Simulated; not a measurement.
# C10H9N: single points with varied inputs

How do the results and run time of C10H9N respond when the settings are drawn wide?

Computed with an electronic-structure code, Gaussian basis. Level: the settings change from run to run.

**1. The relaxed structure**

An earlier PBE0-D4 in a triple-zeta def2 set relaxation fixed the geometry.

SMILES `Cc1ccnc2ccccc12`, 20 atoms, charge 0, spin multiplicity 1.

Atoms are counted from 1 here; the program's logs count them from 0.

Bond lengths: C1–C2 1.494 Å, C1–H12 1.094 Å, C1–H13 1.094 Å, C1–H14 1.090 Å, C2–C3 1.369 Å, C2–C11 1.421 Å, C3–C4 1.408 Å, C3–H15 1.084 Å, C4–N5 1.305 Å, C4–H16 1.088 Å, N5–C6 1.356 Å, C6–C7 1.411 Å, C6–C11 1.421 Å, C7–C8 1.367 Å, C7–H17 1.083 Å, C8–C9 1.407 Å, C8–H18 1.084 Å, C9–C10 1.369 Å and more. Angles: C2–C1–H12 111.2°, C2–C1–H13 111.2°, C2–C1–H14 110.8°, H12–C1–H13 107.1°, H12–C1–H14 108.2°, H13–C1–H14 108.2°, C1–C2–C3 121.4°, C1–C2–C11 121.2°, C3–C2–C11 117.3°, C2–C3–C4 120.1°, C2–C3–H15 120.5°, C4–C3–H15 119.4°, C3–C4–N5 124.3°, C3–C4–H16 119.3°, N5–C4–H16 116.5°, C4–N5–C6 117.3°, N5–C6–C7 117.9°, N5–C6–C11 123.0° and more.

Geometry (Å):

```xyz
20

C     1.8614   -1.2485   -1.2633
C     0.4559   -0.8148   -1.0038
C    -0.5767   -1.2229   -1.8049
C    -1.8906   -0.7965   -1.5341
N    -2.2195   -0.0133   -0.5432
C    -1.2214    0.4105    0.2712
C    -1.5622    1.2576    1.3465
C    -0.6014    1.7187    2.2029
C     0.7446    1.3525    2.0216
C     1.1051    0.5320    0.9874
C     0.1377    0.0391    0.0859
H     2.2714   -1.7940   -0.4088
H     2.5146   -0.3894   -1.4398
H     1.9115   -1.8984   -2.1369
H    -0.3922   -1.8752   -2.6513
H    -2.7012   -1.1287   -2.1793
H    -2.6065    1.5224    1.4607
H    -0.8738    2.3692    3.0261
H     1.4988    1.7234    2.7061
H     2.1446    0.2562    0.8570
```

**2. wB97M-V/def2-TZVPP**

This run has unrestricted orbitals.

in.yaml

```yaml
crystal:
  periodic: [false, false, false]
  atoms:
    - {symbol: C, position_ang: [1.861379, -1.248521, -1.263293]}
    - {symbol: C, position_ang: [0.455949, -0.814794, -1.003818]}
    - {symbol: C, position_ang: [-0.576715, -1.222869, -1.804907]}
    - {symbol: C, position_ang: [-1.890555, -0.796515, -1.534122]}
    - {symbol: N, position_ang: [-2.219530, -0.013268, -0.543222]}
    - {symbol: C, position_ang: [-1.221430, 0.410459, 0.271167]}
    - {symbol: C, position_ang: [-1.562234, 1.257622, 1.346465]}
    - {symbol: C, position_ang: [-0.601363, 1.718669, 2.202886]}
    - {symbol: C, position_ang: [0.744571, 1.352498, 2.021640]}
    - {symbol: C, position_ang: [1.105067, 0.532010, 0.987404]}
    - {symbol: C, position_ang: [0.137668, 0.039063, 0.085949]}
    - {symbol: H, position_ang: [2.271384, -1.794015, -0.408808]}
    - {symbol: H, position_ang: [2.514553, -0.389406, -1.439751]}
    - {symbol: H, position_ang: [1.911491, -1.898377, -2.136927]}
    - {symbol: H, position_ang: [-0.392156, -1.875221, -2.651274]}
    - {symbol: H, position_ang: [-2.701246, -1.128666, -2.179315]}
    - {symbol: H, position_ang: [-2.606496, 1.522444, 1.460743]}
    - {symbol: H, position_ang: [-0.873760, 2.369213, 3.026103]}
    - {symbol: H, position_ang: [1.498796, 1.723445, 2.706075]}
    - {symbol: H, position_ang: [2.144646, 0.256229, 0.856991]}
basis:
  gaussian: {orbitals: def2-TZVPP}
magnetization: {spin_polarized: true, initial_magnetization: 0}
hamiltonian: {xc: {name: wB97M-V}}
output: {forces: true}
```

Run with:

```
$ dft run in.yaml --threads 4 --pin off --events-out ev --progress --plain --max-ram 46080MiB --backend cuda --devices 0, --max-vram 37GiB
```

The program printed, shortened:

```text
Functional definition: wB97M-V
  name "wB97M-V"
  cite "Mardirossian & Head-Gordon, J. Chem. Phys. 144, 214110 (2016) doi:10.1063/1.4952647"
  cite "Becke, J. Chem. Phys. 107, 8554 (1997) doi:10.1063/1.475007"
  cite "Vydrov & Van Voorhis, J. Chem. Phys. 133, 244103 (2010) doi:10.1063/1.3521275"
  # Of w^i u^j: cxij and so on, Table III.
[...]
  gx(w, u) = 1 - cx + cx01*u + cx10*w
  gss(w, u) = css00 + css04*u^4 + css10*w + css20*w^2 + css43*w^4*u^3
  gos(w, u) = cos00 + cos10*w + (cos20 + cos21*u)*w^2 + (cos60 + cos61*u)*w^6
[...]
      + integral(e_c_pw_mod_opposite_spin*gos(b97_w_opposite, b97_u_opposite)) + vv10(b, c)
2486 factors; their error is unknown
604 factors; integrals over basis functions are off by at most 7.3e-6 eV
[...]
mean field -12006.55676413 eV, -441.2328227454 hartree, gradient 1.7e-5 eV, S^2 0.000000; 0 other end points of the search recorded, 0 dependent functions left out
[...]
reference -12006.55682505 eV, -441.2328249841 hartree; 38, 38 occupied and 429, 429 virtual orbitals, 2486 factors
Total energy: -12006.55682505 eV, -441.2328249841 hartree
Atom 0 at     1.861379    -1.248521    -1.263293 Å, force     0.277725    -0.073389    -0.034525 eV/Å
Atom 1 at     0.455949    -0.814794    -1.003818 Å, force    -0.250335    -0.064287    -0.147212 eV/Å
Atom 2 at    -0.576715    -1.222869    -1.804907 Å, force     0.242967    -0.058601    -0.022560 eV/Å
Atom 3 at    -1.890555    -0.796515    -1.534122 Å, force    -0.201023     0.027996    -0.009360 eV/Å
Atom 4 at    -2.219530    -0.013268    -0.543222 Å, force    -0.212039    -0.103809    -0.191967 eV/Å
Atom 5 at    -1.221430     0.410459     0.271167 Å, force     0.412890    -0.050947     0.028023 eV/Å
Atom 6 at    -1.562234     1.257622     1.346465 Å, force    -0.050246     0.140515     0.180097 eV/Å
Atom 7 at    -0.601363     1.718669     2.202886 Å, force    -0.219120     0.053218     0.020697 eV/Å
Atom 8 at     0.744571     1.352498     2.021640 Å, force     0.222874    -0.060976    -0.030777 eV/Å
Atom 9 at     1.105067     0.532010     0.987404 Å, force     0.162464     0.092453     0.164387 eV/Å
Atom 10 at     0.137668     0.039063     0.085949 Å, force    -0.314259     0.070935     0.022463 eV/Å
Atom 11 at     2.271384    -1.794015    -0.408808 Å, force    -0.037734     0.038526    -0.064576 eV/Å
Atom 12 at     2.514553    -0.389406    -1.439751 Å, force    -0.055726    -0.062731     0.010136 eV/Å
Atom 13 at     1.911491    -1.898377    -2.136927 Å, force    -0.003821     0.044733     0.060111 eV/Å
Atom 14 at    -0.392156    -1.875221    -2.651274 Å, force    -0.013675     0.047195     0.060980 eV/Å
Atom 15 at    -2.701246    -1.128666    -2.179315 Å, force     0.065013     0.030464     0.057270 eV/Å
Atom 16 at    -2.606496     1.522444     1.460743 Å, force     0.074320    -0.014946    -0.002788 eV/Å
Atom 17 at    -0.873760     2.369213     3.026103 Å, force     0.015799    -0.048731    -0.062816 eV/Å
Atom 18 at     1.498796     1.723445     2.706075 Å, force    -0.052353    -0.029405    -0.052190 eV/Å
Atom 19 at     2.144646     0.256229     0.856991 Å, force    -0.063722     0.021787     0.014608 eV/Å
Dipole moment:     0.503244    -0.133941    -0.063773 e Å
```

Wall time 8 s (1 × H100 (card shared with other runs) with 4 threads of AMD EPYC 7R13, shared host); peak host memory 1.5 GiB.

Largest force 0.417 eV/Å, dipole 2.52 D, ⟨S²⟩ 0.000.

**3. CAM-B3LYP/def2-mTZVPP**

Options: multiplicity 3, restricted open-shell orbitals, a grid of angular degree 11, D3(BJ) with three-body dispersion, high accuracy.

Edit in.yaml of step 2 so:

```diff
@@ -24,5 +24,6 @@
 basis:
-  gaussian: {orbitals: def2-TZVPP}
-magnetization: {spin_polarized: true, initial_magnetization: 0}
-hamiltonian: {xc: {name: wB97M-V}}
+  gaussian: {orbitals: def2-mTZVPP, final_grid: {core_spheres: 5, valence_spheres: 4, degree: 11}}
+magnetization: {spin_polarized: false, initial_magnetization: 2}
+hamiltonian: {xc: {name: CAM-B3LYP}, dispersion: d3bjatm}
+accuracy: high
 output: {forces: true}
```

Run with:

```
$ dft run in.yaml --threads 4 --pin off --events-out ev --progress --plain --max-ram 46080MiB --backend cpu
```

The program printed, shortened:

```text
Functional definition: CAM-B3LYP
  name "CAM-B3LYP"
  cite "Yanai, Tew & Handy, Chem. Phys. Lett. 393, 51 (2004) doi:10.1016/j.cplett.2004.06.011"
  cite "Iikura, Tsuneda, Yanai & Hirao, J. Chem. Phys. 115, 3540 (2001) doi:10.1063/1.1383587"
  cite "Becke, Phys. Rev. A 38, 3098 (1988) doi:10.1103/PhysRevA.38.3098"
  cite "Lee, Yang & Parr, Phys. Rev. B 37, 785 (1988) doi:10.1103/PhysRevB.37.785"
  cite "Vosko, Wilk & Nusair, Can. J. Phys. 58, 1200 (1980) doi:10.1139/p80-159"
[...]
  # Exact exchange under (alpha + beta erf(omega r))/r, Becke's under what is left of 1/r.
[...]
5756 factors; integrals over basis functions are off by at most 5.0e-8 eV
809 factors; integrals over basis functions are off by at most 2.2e-9 eV
[...]
mean field -12000.36408421 eV, -441.0052459558 hartree, gradient 2.7e-8 eV, S^2 2.000000; 6 other end points of the search recorded, 0 dependent functions left out
[...]
Atom 10 at     0.137668     0.039063     0.085949 Å, force     0.067196    -0.648519    -0.869048 eV/Å
Atom 11 at     2.271384    -1.794015    -0.408808 Å, force     0.065591    -0.063064    -0.032605 eV/Å
Atom 12 at     2.514553    -0.389406    -1.439751 Å, force     0.071604    -0.027641    -0.057205 eV/Å
Atom 13 at     1.911491    -1.898377    -2.136927 Å, force     0.052588    -0.000076     0.012580 eV/Å
Atom 14 at    -0.392156    -1.875221    -2.651274 Å, force    -0.136049     0.038826     0.020623 eV/Å
Atom 15 at    -2.701246    -1.128666    -2.179315 Å, force     0.035789     0.013343     0.027042 eV/Å
Atom 16 at    -2.606496     1.522444     1.460743 Å, force     0.071389     0.007652     0.027287 eV/Å
Atom 17 at    -0.873760     2.369213     3.026103 Å, force     0.124158    -0.044351    -0.031238 eV/Å
Atom 18 at     1.498796     1.723445     2.706075 Å, force    -0.033558     0.027750     0.030177 eV/Å
Atom 19 at     2.144646     0.256229     0.856991 Å, force    -0.146958    -0.045222    -0.096562 eV/Å
Dipole moment:     0.528254    -0.017242     0.101368 e Å
```

Wall time 85 s (4 threads of AMD EPYC 7R13, shared host); peak memory 3.3 GiB.

Largest force 5.071 eV/Å, dipole 2.58 D.

**4. B3LYP/aug-cc-pVTZ**

Options: D3(BJ) with three-body dispersion.

Edit in.yaml of step 3 so:

```diff
@@ -24,6 +24,3 @@
 basis:
-  gaussian: {orbitals: def2-mTZVPP, final_grid: {core_spheres: 5, valence_spheres: 4, degree: 11}}
-magnetization: {spin_polarized: false, initial_magnetization: 2}
-hamiltonian: {xc: {name: CAM-B3LYP}, dispersion: d3bjatm}
-accuracy: high
-output: {forces: true}
+  gaussian: {orbitals: aug-cc-pVTZ}
+hamiltonian: {xc: {name: B3LYP}, dispersion: d3bjatm}
```

Run with:

```
$ dft run in.yaml --threads 4 --pin off --events-out ev --progress --plain --max-ram 46080MiB --backend cuda --devices 0, --max-vram 37GiB
```

The program printed, shortened:

```text
Functional definition: B3LYP
  name "B3LYP"
  cite "Stephens, Devlin, Chabalowski & Frisch, J. Phys. Chem. 98, 11623 (1994) doi:10.1021/j100096a001"
  cite "Becke, Phys. Rev. A 38, 3098 (1988) doi:10.1103/PhysRevA.38.3098"
  cite "Lee, Yang & Parr, Phys. Rev. B 37, 785 (1988) doi:10.1103/PhysRevB.37.785"
  cite "Vosko, Wilk & Nusair, Can. J. Phys. 58, 1200 (1980) doi:10.1139/p80-159"
[...]
2751 factors; their error is unknown
[...]
mean field -12011.20357582 eV, -441.4035899252 hartree, gradient 4.1e-5 eV, S^2 0.000000; 0 other end points of the search recorded, 0 dependent functions left out
reference -12011.20399166 eV, -441.4036052069 hartree; 38, 38 occupied and 675, 675 virtual orbitals, 2751 factors
Total energy: -12012.31263175 eV, -441.4443469790 hartree
```

Run time: 4.8 s. Hardware: 1 × H100 (card shared with other runs) with 4 threads of AMD EPYC 7R13, shared host; peak host memory 1.3 GiB.

**5. B97/6-31G**

Edit in.yaml of step 4 so:

```diff
@@ -24,3 +24,4 @@
 basis:
-  gaussian: {orbitals: aug-cc-pVTZ}
-hamiltonian: {xc: {name: B3LYP}, dispersion: d3bjatm}
+  gaussian: {orbitals: 6-31G}
+hamiltonian: {xc: {name: B97}}
+output: {forces: true}
```

Run with:

```
$ dft run in.yaml --threads 4 --pin off --events-out ev --progress --plain --max-ram 46080MiB --backend cpu
```

The program printed, shortened:

```text
Functional definition: B97
  name "B97"
  cite "Becke, J. Chem. Phys. 107, 8554 (1997) doi:10.1063/1.475007"
[...]
      + integral(e_c_pw_opposite_spin*poly(b97_u_opposite, cos0, cos1, cos2))
1689 factors; integrals over basis functions are off by at most 2.1e-4 eV
[...]
mean field -11999.89052224 eV, -440.9878428744 hartree, gradient 4.9e-5 eV, S^2 0.000000; 0 other end points of the search recorded, 0 dependent functions left out
[...]
reference -11999.89054341 eV, -440.9878436525 hartree; 38, 38 occupied and 79, 79 virtual orbitals, 1689 factors
Total energy: -11999.89054341 eV, -440.9878436525 hartree
Atom 0 at     1.861379    -1.248521    -1.263293 Å, force     0.325475    -0.101830    -0.062031 eV/Å
Atom 1 at     0.455949    -0.814794    -1.003818 Å, force     0.333984    -0.051365     0.008771 eV/Å
[...]
Atom 10 at     0.137668     0.039063     0.085949 Å, force     0.136023    -0.001955     0.029543 eV/Å
Atom 11 at     2.271384    -1.794015    -0.408808 Å, force     0.106955    -0.118673     0.118351 eV/Å
Atom 12 at     2.514553    -0.389406    -1.439751 Å, force     0.147793     0.119779    -0.056241 eV/Å
Atom 13 at     1.911491    -1.898377    -2.136927 Å, force     0.051126    -0.108480    -0.135666 eV/Å
Atom 14 at    -0.392156    -1.875221    -2.651274 Å, force    -0.000366    -0.057660    -0.078937 eV/Å
Atom 15 at    -2.701246    -1.128666    -2.179315 Å, force    -0.026796    -0.023629    -0.038274 eV/Å
Atom 16 at    -2.606496     1.522444     1.460743 Å, force    -0.096816     0.006130    -0.014522 eV/Å
Atom 17 at    -0.873760     2.369213     3.026103 Å, force    -0.019470     0.071073     0.092310 eV/Å
Atom 18 at     1.498796     1.723445     2.706075 Å, force     0.078321     0.047813     0.084077 eV/Å
Atom 19 at     2.144646     0.256229     0.856991 Å, force     0.106740    -0.021507    -0.004151 eV/Å
Dipole moment:     0.552421    -0.122257    -0.036203 e Å
```

It took 7.5 s on 4 threads of AMD EPYC 7R13, shared host.

Largest force 1.529 eV/Å, dipole 2.72 D.

**6. BHLYP/ANO-RCC-VTZP**

Set apart from the defaults: atoms shaken by 0.08 Å, a grid of angular degree 23, a point charge of 1.00 e beside it.

in.yaml

```yaml
crystal:
  periodic: [false, false, false]
  atoms:
    - {symbol: C, position_ang: [1.804380, -1.295339, -1.094854]}
    - {symbol: C, position_ang: [0.382550, -0.786730, -0.914400]}
    - {symbol: C, position_ang: [-0.675147, -1.154788, -1.633357]}
    - {symbol: C, position_ang: [-1.933514, -0.772652, -1.411655]}
    - {symbol: N, position_ang: [-2.213561, -0.039051, -0.579253]}
    - {symbol: C, position_ang: [-1.136006, 0.351121, 0.331588]}
    - {symbol: C, position_ang: [-1.533134, 1.235021, 1.259742]}
    - {symbol: C, position_ang: [-0.554971, 1.638885, 2.157320]}
    - {symbol: C, position_ang: [0.755038, 1.397636, 2.001556]}
    - {symbol: C, position_ang: [1.160699, 0.546380, 1.038088]}
    - {symbol: C, position_ang: [0.126043, -0.018809, 0.031809]}
    - {symbol: H, position_ang: [2.315462, -1.808264, -0.578786]}
    - {symbol: H, position_ang: [2.538539, -0.247182, -1.472921]}
    - {symbol: H, position_ang: [2.013682, -1.808273, -2.126446]}
    - {symbol: H, position_ang: [-0.501862, -1.941970, -2.546551]}
    - {symbol: H, position_ang: [-2.775944, -1.128044, -2.144130]}
    - {symbol: H, position_ang: [-2.561111, 1.482630, 1.437386]}
    - {symbol: H, position_ang: [-0.903064, 2.311230, 2.873649]}
    - {symbol: H, position_ang: [1.437529, 1.672991, 2.720572]}
    - {symbol: H, position_ang: [2.228809, 0.442545, 0.968908]}
basis:
  gaussian: {orbitals: ANO-RCC-VTZP, final_grid: {core_spheres: 8, valence_spheres: 7, degree: 23}, point_charges: [{charge: 1.00, position_ang: [6.322, 0.692, -0.583]}]}
hamiltonian: {xc: {name: BHLYP}}
```

Run with:

```
$ dft run in.yaml --threads 4 --pin off --events-out ev --progress --plain --max-ram 46080MiB --backend cuda --devices 0, --max-vram 37GiB
```

The program printed:

```text
Functional definition: BHLYP
  name "BHLYP"
  cite "Becke, J. Chem. Phys. 98, 1372 (1993) doi:10.1063/1.464304"
  cite "Becke, Phys. Rev. A 38, 3098 (1988) doi:10.1103/PhysRevA.38.3098"
  cite "Lee, Yang & Parr, Phys. Rev. B 37, 785 (1988) doi:10.1103/PhysRevB.37.785"
  parameter a = 0.5
  exchange = (1 - a)*b88_x + a*exact_x
  correlation = lyp_c
3307 factors; their error is unknown
mean field evaluation 1: about -11992.6389 eV, gradient 6.7e1 eV
mean field evaluation 2: about -11996.3622 eV, gradient 5.4e1 eV
mean field evaluation 4: about -12003.3243 eV, gradient 3.9e0 eV
mean field evaluation 8: about -12003.3637 eV, gradient 5.9e-2 eV
mean field evaluation 16: about -12003.3349 eV, gradient 5.8e-4 eV
mean field -12003.33491499 eV, -441.1144219731 hartree, gradient 6.7e-5 eV, S^2 0.000000; 0 other end points of the search recorded, 0 dependent functions left out
reference -12003.33517893 eV, -441.1144316729 hartree; 38, 38 occupied and 418, 418 virtual orbitals, 3307 factors
Total energy: -12003.33517893 eV, -441.1144316729 hartree
Relativity: scalar
```

It took 8 s on 1 × H100 (card shared with other runs) with 4 threads of AMD EPYC 7R13, shared host; peak host memory 1.4 GiB.

**7. wPBEh/def2-mTZVPP**

Set apart from the defaults: atoms shaken by 0.08 Å.

in.yaml

```yaml
crystal:
  periodic: [false, false, false]
  atoms:
    - {symbol: C, position_ang: [1.977184, -1.100087, -1.255379]}
    - {symbol: C, position_ang: [0.324808, -0.963884, -0.951617]}
    - {symbol: C, position_ang: [-0.439258, -1.249105, -1.836384]}
    - {symbol: C, position_ang: [-1.922690, -0.776829, -1.666048]}
    - {symbol: N, position_ang: [-2.229448, -0.082712, -0.561439]}
    - {symbol: C, position_ang: [-1.202093, 0.353386, 0.293058]}
    - {symbol: C, position_ang: [-1.558061, 1.190944, 1.339191]}
    - {symbol: C, position_ang: [-0.625711, 1.649996, 2.244075]}
    - {symbol: C, position_ang: [0.940352, 1.354772, 1.990716]}
    - {symbol: C, position_ang: [1.112497, 0.609744, 1.006304]}
    - {symbol: C, position_ang: [0.007565, -0.160375, 0.104248]}
    - {symbol: H, position_ang: [2.341352, -1.792691, -0.324886]}
    - {symbol: H, position_ang: [2.553271, -0.376418, -1.455489]}
    - {symbol: H, position_ang: [1.765287, -1.850047, -2.190454]}
    - {symbol: H, position_ang: [-0.418932, -1.913665, -2.735968]}
    - {symbol: H, position_ang: [-2.706088, -1.134193, -2.164119]}
    - {symbol: H, position_ang: [-2.551689, 1.559121, 1.418344]}
    - {symbol: H, position_ang: [-0.855478, 2.421056, 3.001199]}
    - {symbol: H, position_ang: [1.501049, 1.763282, 2.725930]}
    - {symbol: H, position_ang: [2.303623, 0.221884, 0.868955]}
basis:
  gaussian: {orbitals: def2-mTZVPP}
hamiltonian: {xc: {name: wPBEh}}
output: {forces: true}
```

Run with:

```
$ dft run in.yaml --threads 4 --pin off --events-out ev --progress --plain --max-ram 46080MiB --backend cpu
```

The program printed, shortened:

```text
Functional definition: wPBEh
  name "wPBEh"
  cite "Heyd, Scuseria & Ernzerhof, J. Chem. Phys. 118, 8207 (2003) doi:10.1063/1.1564060"
  cite "Krukau, Vydrov, Izmaylov & Scuseria, J. Chem. Phys. 125, 224106 (2006) doi:10.1063/1.2404663"
  cite "Heyd & Scuseria, J. Chem. Phys. 120, 7274 (2004) doi:10.1063/1.1668634"
  cite "Ernzerhof & Perdew, J. Chem. Phys. 109, 3313 (1998) doi:10.1063/1.476928"
  cite "Perdew, Burke & Ernzerhof, Phys. Rev. Lett. 77, 3865 (1996) doi:10.1103/PhysRevLett.77.3865"
  parent pbe
[...]
2392 factors; integrals over basis functions are off by at most 1.2e-3 eV
148 factors; integrals over basis functions are off by at most 2.2e-7 eV
[...]
mean field -11991.22557388 eV, -440.6694118955 hartree, gradient 8.7e-5 eV, S^2 0.000000; 0 other end points of the search recorded, 0 dependent functions left out
[...]
Atom 10 at     0.007565    -0.160375     0.104248 Å, force     4.550240     4.040849     3.989693 eV/Å
Atom 11 at     2.341352    -1.792691    -0.324886 Å, force    -0.322877     1.745887    -2.468750 eV/Å
Atom 12 at     2.553271    -0.376418    -1.455489 Å, force     3.914181     6.076444    -1.423117 eV/Å
Atom 13 at     1.765287    -1.850047    -2.190454 Å, force     1.699420     1.746156     2.035940 eV/Å
Atom 14 at    -0.418932    -1.913665    -2.735968 Å, force     1.095498     0.789029     0.794492 eV/Å
Atom 15 at    -2.706088    -1.134193    -2.164119 Å, force    -2.962302    -1.352864    -2.626359 eV/Å
Atom 16 at    -2.551689     1.559121     1.418344 Å, force    -0.880517    -0.043052    -0.050521 eV/Å
Atom 17 at    -0.855478     2.421056     3.001199 Å, force    -0.099610    -0.716108    -0.326726 eV/Å
Atom 18 at     1.501049     1.763282     2.725930 Å, force     2.467838     1.083956     1.670352 eV/Å
Atom 19 at     2.303623     0.221884     0.868955 Å, force    -3.413810     1.042907    -0.119174 eV/Å
Dipole moment:     0.341179    -0.041607    -0.055893 e Å
```

Run time: 15 s. Hardware: 4 threads of AMD EPYC 7R13, shared host.

Largest force 15.955 eV/Å, dipole 1.67 D.

(Continued in part 2 of 2.)
